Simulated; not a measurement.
# H3NO2SW: Born-Oppenheimer dynamics

Aim: follow H3NO2SW for 50 steps with a Nosé-Hoover thermostat (300 K) and see how far bonds stretch and how energy moves between motion and potential.

Method: BLYP/def2-SVP with D3(BJ) with three-body dispersion; program: unnamed code, Gaussian basis.

**1. The geometry**

The structure was relaxed beforehand with PBE0-D4 in a triple-zeta def2 set. W takes the def2 core potential; no spin-orbit term is included.

SMILES `[NH2][W](=[O])([OH])=[S]`, 8 atoms, charge 0, spin multiplicity 1.

Atoms are counted from 1 here; the program's logs count them from 0.

Bond lengths: N1–W2 1.929 Å, N1–H6 1.009 Å, N1–H7 1.009 Å, W2–O3 1.699 Å, W2–O4 1.885 Å, W2–S5 2.141 Å, O4–H8 0.960 Å. Angles: W2–N1–H6 124.2°, W2–N1–H7 122.8°, H6–N1–H7 111.9°, N1–W2–O3 106.9°, N1–W2–O4 110.7°, N1–W2–S5 108.4°, O3–W2–O4 109.8°, O3–W2–S5 111.8°, O4–W2–S5 109.3°, W2–O4–H8 123.3°.

**2. The run**

in.yaml reads:

```yaml
crystal:
  periodic: [false, false, false]
  atoms:
    - {symbol: N, position_ang: [-0.715896, 1.156715, 0.497790]}
    - {symbol: W, position_ang: [0.488026, -0.170892, -0.216573]}
    - {symbol: O, position_ang: [1.666667, -0.460045, 0.972042]}
    - {symbol: O, position_ang: [-0.435999, -1.768798, -0.600313]}
    - {symbol: S, position_ang: [1.350063, 0.599280, -2.018975]}
    - {symbol: H, position_ang: [-1.189502, 1.850935, -0.060170]}
    - {symbol: H, position_ang: [-0.792254, 1.351385, 1.484946]}
    - {symbol: H, position_ang: [-0.371104, -2.558569, -0.058738]}
basis:
  gaussian: {orbitals: def2-SVP}
hamiltonian: {xc: {name: BLYP}, dispersion: d3bjatm}
md: {timestep: 0.5 fs, n_steps: 50, ensemble: nvt_nose_hoover, temperature: 300, initial_velocities: maxwell_boltzmann, seed: 545}
```

Run with:

```console
$ dft run in.yaml --threads 4 --pin off --events-out ev --progress --plain --max-ram 10444MiB
```

Log:

```text
Functional definition: BLYP
  name "BLYP"
  cite "Becke, Phys. Rev. A 38, 3098 (1988) doi:10.1103/PhysRevA.38.3098"
  cite "Lee, Yang & Parr, Phys. Rev. B 37, 785 (1988) doi:10.1103/PhysRevB.37.785"
  parameter beta = 0.0042
  parameter a = 0.04918
  parameter b = 0.132
  parameter c = 0.2533
  parameter d = 0.349
  exchange = b88_x(beta = beta)
  correlation = lyp_c(a = a, b = b, c = c, d = d)
1144 factors; their error is unknown
mean field evaluation 1: about -18268.4767 eV, gradient 1.1e2 eV
mean field evaluation 2: about -18030.2576 eV, gradient 3.1e2 eV
mean field evaluation 4: about -18286.2008 eV, gradient 4.6e1 eV
mean field evaluation 8: about -18290.1740 eV, gradient 2.5e0 eV
mean field evaluation 16: about -18290.1244 eV, gradient 1.9e-2 eV
mean field -18290.12440512 eV, -672.1496743966 hartree, gradient 3.9e-5 eV, S^2 0.000000; 0 other end points of the search recorded, 0 dependent functions left out
the calculation of the forces begins
reference -18290.12480648 eV, -672.1496891463 hartree; 28, 28 occupied and 79, 79 virtual orbitals, 1144 factors
md step     0: t =     0.00 fs  T =   300.0 K  F+E_penalty+E_count = -18290.59816645 eV  E_kin = 0.232668 eV  conserved = -18290.36549846 eV  (33 SCF iters)
these checks for a lower state are left out or cut short: starts, cluster_reference, orbital_swaps, neighbouring_geometries, increment
1144 factors; their error is unknown
mean field -18290.12352664 eV, -672.1496421129 hartree, gradient 1.5e-5 eV, S^2 0.000000; 0 other end points of the search recorded, 0 dependent functions left out
the calculation of the forces begins
reference -18290.12392817 eV, -672.1496568691 hartree; 28, 28 occupied and 79, 79 virtual orbitals, 1144 factors
md step     1: t =     0.50 fs  T =   299.1 K  F+E_penalty+E_count = -18290.59700403 eV  E_kin = 0.231972 eV  conserved = -18290.36503173 eV  (34 SCF iters, 7 dispersion substeps)
these checks for a lower state are left out or cut short: starts, cluster_reference, orbital_swaps, neighbouring_geometries, increment
1144 factors; their error is unknown
mean field evaluation 32: about -18290.1726 eV, gradient 1.3e-2 eV
mean field -18290.11114951 eV, -672.1491872618 hartree, gradient 1.8e-5 eV, S^2 0.000000; 0 other end points of the search recorded, 0 dependent functions left out
the calculation of the forces begins
reference -18290.11155129 eV, -672.1492020269 hartree; 28, 28 occupied and 79, 79 virtual orbitals, 1144 factors
md step     2: t =     1.00 fs  T =   283.7 K  F+E_penalty+E_count = -18290.58425712 eV  E_kin = 0.219995 eV  conserved = -18290.36426183 eV  (34 SCF iters, 7 dispersion substeps)
[... from here on, the SCF cycles and remarks between the steps are left out ...]
md step     3: t =     1.50 fs  T =   267.6 K  F+E_penalty+E_count = -18290.57124398 eV  E_kin = 0.207563 eV  conserved = -18290.36368160 eV  (34 SCF iters, 7 dispersion substeps)
md step     4: t =     2.00 fs  T =   261.9 K  F+E_penalty+E_count = -18290.56667483 eV  E_kin = 0.203127 eV  conserved = -18290.36355055 eV  (34 SCF iters, 7 dispersion substeps)
md step     5: t =     2.50 fs  T =   269.3 K  F+E_penalty+E_count = -18290.57262510 eV  E_kin = 0.208846 eV  conserved = -18290.36378504 eV  (35 SCF iters, 7 dispersion substeps)
md step     6: t =     3.00 fs  T =   285.5 K  F+E_penalty+E_count = -18290.58555258 eV  E_kin = 0.221437 eV  conserved = -18290.36412505 eV  (36 SCF iters, 7 dispersion substeps)
md step     7: t =     3.50 fs  T =   303.9 K  F+E_penalty+E_count = -18290.60006833 eV  E_kin = 0.235711 eV  conserved = -18290.36437159 eV  (35 SCF iters, 7 dispersion substeps)
md step     8: t =     4.00 fs  T =   319.2 K  F+E_penalty+E_count = -18290.61200866 eV  E_kin = 0.247540 eV  conserved = -18290.36448821 eV  (34 SCF iters, 7 dispersion substeps)
md step     9: t =     4.50 fs  T =   328.4 K  F+E_penalty+E_count = -18290.61919563 eV  E_kin = 0.254676 eV  conserved = -18290.36454414 eV  (34 SCF iters, 7 dispersion substeps)
md step    10: t =     5.00 fs  T =   330.1 K  F+E_penalty+E_count = -18290.62059357 eV  E_kin = 0.256022 eV  conserved = -18290.36459984 eV  (35 SCF iters, 7 dispersion substeps)
md step    11: t =     5.50 fs  T =   323.5 K  F+E_penalty+E_count = -18290.61550825 eV  E_kin = 0.250909 eV  conserved = -18290.36462948 eV  (35 SCF iters, 7 dispersion substeps)
md step    12: t =     6.00 fs  T =   308.8 K  F+E_penalty+E_count = -18290.60397771 eV  E_kin = 0.239481 eV  conserved = -18290.36452816 eV  (35 SCF iters, 7 dispersion substeps)
md step    13: t =     6.50 fs  T =   288.8 K  F+E_penalty+E_count = -18290.58819980 eV  E_kin = 0.224010 eV  conserved = -18290.36422156 eV  (35 SCF iters, 7 dispersion substeps)
md step    14: t =     7.00 fs  T =   270.2 K  F+E_penalty+E_count = -18290.57336684 eV  E_kin = 0.209584 eV  conserved = -18290.36381582 eV  (35 SCF iters, 7 dispersion substeps)
md step    15: t =     7.50 fs  T =   260.8 K  F+E_penalty+E_count = -18290.56583450 eV  E_kin = 0.202253 eV  conserved = -18290.36361658 eV  (35 SCF iters, 7 dispersion substeps)
md step    16: t =     8.00 fs  T =   264.0 K  F+E_penalty+E_count = -18290.56859386 eV  E_kin = 0.204754 eV  conserved = -18290.36387864 eV  (35 SCF iters, 7 dispersion substeps)
md step    17: t =     8.50 fs  T =   275.0 K  F+E_penalty+E_count = -18290.57770655 eV  E_kin = 0.213256 eV  conserved = -18290.36449357 eV  (35 SCF iters, 7 dispersion substeps)
md step    18: t =     9.00 fs  T =   282.5 K  F+E_penalty+E_count = -18290.58404838 eV  E_kin = 0.219088 eV  conserved = -18290.36500909 eV  (35 SCF iters, 7 dispersion substeps)
md step    19: t =     9.50 fs  T =   277.1 K  F+E_penalty+E_count = -18290.57987882 eV  E_kin = 0.214892 eV  conserved = -18290.36504202 eV  (34 SCF iters, 7 dispersion substeps)
md step    20: t =    10.00 fs  T =   257.7 K  F+E_penalty+E_count = -18290.56443603 eV  E_kin = 0.199882 eV  conserved = -18290.36461631 eV  (35 SCF iters, 7 dispersion substeps)
md step    21: t =    10.50 fs  T =   231.7 K  F+E_penalty+E_count = -18290.54371238 eV  E_kin = 0.179694 eV  conserved = -18290.36408911 eV  (35 SCF iters, 7 dispersion substeps)
md step    22: t =    11.00 fs  T =   208.4 K  F+E_penalty+E_count = -18290.52534513 eV  E_kin = 0.161622 eV  conserved = -18290.36380271 eV  (35 SCF iters, 7 dispersion substeps)
md step    23: t =    11.50 fs  T =   193.2 K  F+E_penalty+E_count = -18290.51356411 eV  E_kin = 0.149823 eV  conserved = -18290.36383127 eV  (35 SCF iters, 7 dispersion substeps)
md step    24: t =    12.00 fs  T =   185.7 K  F+E_penalty+E_count = -18290.50793446 eV  E_kin = 0.144023 eV  conserved = -18290.36401390 eV  (35 SCF iters, 7 dispersion substeps)
md step    25: t =    12.50 fs  T =   182.5 K  F+E_penalty+E_count = -18290.50558993 eV  E_kin = 0.141552 eV  conserved = -18290.36415562 eV  (35 SCF iters, 7 dispersion substeps)
md step    26: t =    13.00 fs  T =   180.6 K  F+E_penalty+E_count = -18290.50412080 eV  E_kin = 0.140077 eV  conserved = -18290.36417894 eV  (35 SCF iters, 7 dispersion substeps)
md step    27: t =    13.50 fs  T =   179.0 K  F+E_penalty+E_count = -18290.50283961 eV  E_kin = 0.138859 eV  conserved = -18290.36413488 eV  (36 SCF iters, 7 dispersion substeps)
md step    28: t =    14.00 fs  T =   178.2 K  F+E_penalty+E_count = -18290.50214846 eV  E_kin = 0.138203 eV  conserved = -18290.36412272 eV  (36 SCF iters, 7 dispersion substeps)
md step    29: t =    14.50 fs  T =   178.1 K  F+E_penalty+E_count = -18290.50214185 eV  E_kin = 0.138146 eV  conserved = -18290.36419912 eV  (36 SCF iters, 7 dispersion substeps)
md step    30: t =    15.00 fs  T =   177.6 K  F+E_penalty+E_count = -18290.50180489 eV  E_kin = 0.137710 eV  conserved = -18290.36432650 eV  (36 SCF iters, 7 dispersion substeps)
md step    31: t =    15.50 fs  T =   174.7 K  F+E_penalty+E_count = -18290.49958268 eV  E_kin = 0.135458 eV  conserved = -18290.36438654 eV  (35 SCF iters, 7 dispersion substeps)
md step    32: t =    16.00 fs  T =   169.0 K  F+E_penalty+E_count = -18290.49508159 eV  E_kin = 0.131105 eV  conserved = -18290.36427103 eV  (35 SCF iters, 7 dispersion substeps)
md step    33: t =    16.50 fs  T =   163.5 K  F+E_penalty+E_count = -18290.49051211 eV  E_kin = 0.126828 eV  conserved = -18290.36401413 eV  (35 SCF iters, 7 dispersion substeps)
md step    34: t =    17.00 fs  T =   163.2 K  F+E_penalty+E_count = -18290.49000676 eV  E_kin = 0.126542 eV  conserved = -18290.36383122 eV  (35 SCF iters, 7 dispersion substeps)
md step    35: t =    17.50 fs  T =   171.3 K  F+E_penalty+E_count = -18290.49641668 eV  E_kin = 0.132880 eV  conserved = -18290.36394362 eV  (35 SCF iters, 7 dispersion substeps)
md step    36: t =    18.00 fs  T =   186.1 K  F+E_penalty+E_count = -18290.50819628 eV  E_kin = 0.144335 eV  conserved = -18290.36431509 eV  (35 SCF iters, 7 dispersion substeps)
md step    37: t =    18.50 fs  T =   201.0 K  F+E_penalty+E_count = -18290.51999097 eV  E_kin = 0.155855 eV  conserved = -18290.36464327 eV  (36 SCF iters, 7 dispersion substeps)
md step    38: t =    19.00 fs  T =   210.0 K  F+E_penalty+E_count = -18290.52695216 eV  E_kin = 0.162852 eV  conserved = -18290.36466657 eV  (35 SCF iters, 7 dispersion substeps)
md step    39: t =    19.50 fs  T =   212.4 K  F+E_penalty+E_count = -18290.52850253 eV  E_kin = 0.164714 eV  conserved = -18290.36441846 eV  (34 SCF iters, 7 dispersion substeps)
md step    40: t =    20.00 fs  T =   212.1 K  F+E_penalty+E_count = -18290.52796445 eV  E_kin = 0.164513 eV  conserved = -18290.36414822 eV  (36 SCF iters, 7 dispersion substeps)
md step    41: t =    20.50 fs  T =   213.7 K  F+E_penalty+E_count = -18290.52904660 eV  E_kin = 0.165753 eV  conserved = -18290.36405913 eV  (36 SCF iters, 7 dispersion substeps)
md step    42: t =    21.00 fs  T =   218.6 K  F+E_penalty+E_count = -18290.53288115 eV  E_kin = 0.169567 eV  conserved = -18290.36415212 eV  (36 SCF iters, 7 dispersion substeps)
md step    43: t =    21.50 fs  T =   225.1 K  F+E_penalty+E_count = -18290.53791283 eV  E_kin = 0.174543 eV  conserved = -18290.36428496 eV  (36 SCF iters, 7 dispersion substeps)
md step    44: t =    22.00 fs  T =   230.3 K  F+E_penalty+E_count = -18290.54194235 eV  E_kin = 0.178617 eV  conserved = -18290.36432176 eV  (35 SCF iters, 7 dispersion substeps)
md step    45: t =    22.50 fs  T =   233.4 K  F+E_penalty+E_count = -18290.54414316 eV  E_kin = 0.180986 eV  conserved = -18290.36423792 eV  (36 SCF iters, 7 dispersion substeps)
md step    46: t =    23.00 fs  T =   235.4 K  F+E_penalty+E_count = -18290.54549535 eV  E_kin = 0.182550 eV  conserved = -18290.36411387 eV  (34 SCF iters, 7 dispersion substeps)
md step    47: t =    23.50 fs  T =   238.4 K  F+E_penalty+E_count = -18290.54765745 eV  E_kin = 0.184858 eV  conserved = -18290.36405958 eV  (35 SCF iters, 7 dispersion substeps)
md step    48: t =    24.00 fs  T =   243.1 K  F+E_penalty+E_count = -18290.55135658 eV  E_kin = 0.188574 eV  conserved = -18290.36413688 eV  (35 SCF iters, 7 dispersion substeps)
md step    49: t =    24.50 fs  T =   248.4 K  F+E_penalty+E_count = -18290.55548403 eV  E_kin = 0.192621 eV  conserved = -18290.36431561 eV  (36 SCF iters, 7 dispersion substeps)
these checks for a lower state are left out or cut short: starts, cluster_reference, orbital_swaps, neighbouring_geometries, increment
1144 factors; their error is unknown
mean field evaluation 416: about -18290.1597 eV, gradient 1.1e-2 eV
mean field -18290.09667036 eV, -672.1486551628 hartree, gradient 1.9e-5 eV, S^2 0.000000; 0 other end points of the search recorded, 0 dependent functions left out
the calculation of the forces begins
reference -18290.09707735 eV, -672.1486701197 hartree; 28, 28 occupied and 79, 79 virtual orbitals, 1144 factors
1144 factors; their error is unknown
mean field -18290.09667036 eV, -672.1486551628 hartree, gradient 1.9e-5 eV, S^2 0.000000; 1 other end points of the search recorded, 0 dependent functions left out
the calculation of the forces begins
reference -18290.09707735 eV, -672.1486701197 hartree; 28, 28 occupied and 79, 79 virtual orbitals, 1144 factors
md step    50: t =    25.00 fs  T =   251.0 K  F+E_penalty+E_count = -18290.55756351 eV  E_kin = 0.194636 eV  conserved = -18290.36448203 eV  (34 SCF iters, 7 dispersion substeps)
Total energy: -18290.55797051 eV, -672.1656076308 hartree
Atom 0 at    -0.764769     1.208418     0.496103 Å, force    -0.227121     0.513263    -1.171110 eV/Å
Atom 1 at     0.487245    -0.175324    -0.200187 Å, force    -1.135183     0.146551    -1.405342 eV/Å
Atom 2 at     1.753749    -0.410576     0.939473 Å, force     0.236406    -0.277341     0.676462 eV/Å
Atom 3 at    -0.484787    -1.821542    -0.694770 Å, force     0.424666     0.042034     1.277074 eV/Å
Atom 4 at     1.372622     0.600099    -2.050613 Å, force    -0.299664    -0.130401     0.419484 eV/Å
Atom 5 at    -1.253310     1.977150    -0.060617 Å, force     0.747734    -1.178598     0.696089 eV/Å
Atom 6 at    -0.973284     1.320643     1.487953 Å, force     0.046234     0.071753     0.329683 eV/Å
Atom 7 at    -0.630100    -2.538302    -0.003917 Å, force     0.206927     0.812739    -0.822340 eV/Å
Dipole moment:    -0.747714     0.039184     0.503862 e Å
```

Wall time 55 s (4 threads of Arm Neoverse V2, shared host).

**3. The trajectory**

One row in 4; energies are counted from the first frame:

```tsv
time (fs)	T (K)	potential (meV)	conserved (meV)	W2–O4 (Å)
0.0	300	0.0	0.00	1.885
2.0	262	31.5	1.95	1.905
4.0	319	-13.8	1.01	1.923
6.0	309	-5.8	0.97	1.942
8.0	264	29.6	1.62	1.961
10.0	258	33.7	0.88	1.978
12.0	186	90.2	1.48	1.990
14.0	178	96.0	1.37	1.998
16.0	169	103.1	1.23	2.003
18.0	186	90.0	1.18	2.005
20.0	212	70.2	1.35	2.002
22.0	230	56.2	1.18	1.993
24.0	243	46.8	1.36	1.981
```

Positions (Å) and forces (eV/Å) at 25.0 fs:

```xyz
8

N    -0.765    1.208    0.496   -0.227    0.513   -1.171
W     0.487   -0.175   -0.200   -1.135    0.147   -1.405
O     1.754   -0.411    0.939    0.236   -0.277    0.676
O    -0.485   -1.822   -0.695    0.425    0.042    1.277
S     1.373    0.600   -2.051   -0.300   -0.130    0.419
H    -1.253    1.977   -0.061    0.748   -1.179    0.696
H    -0.973    1.321    1.488    0.046    0.072    0.330
H    -0.630   -2.538   -0.004    0.207    0.813   -0.822
```

**4. Summary of results**

| quantity | value |
| --- | --- |
| length | 50 steps of 0.5 fs |
| temperature, first and last frame | 300, 251 K |
| temperature, second half | mean 203 K, from 163 to 251 K |
| swing of the potential | 131 meV |
| largest change of the conserved energy | 1.95 meV |
| range of W2–O4 | 1.885 to 2.005 Å |

What this shows: The temperature starts at 300 K and ranges from 163 to 330 K; in so small a system it swings widely. The conserved energy moves by 1.95 meV, 1.5 % of the potential's swing, so the step is short enough for this stretch. W2–O4 swings most, by 0.12 Å; no bond breaks. A run of 25 fs gives no averages.
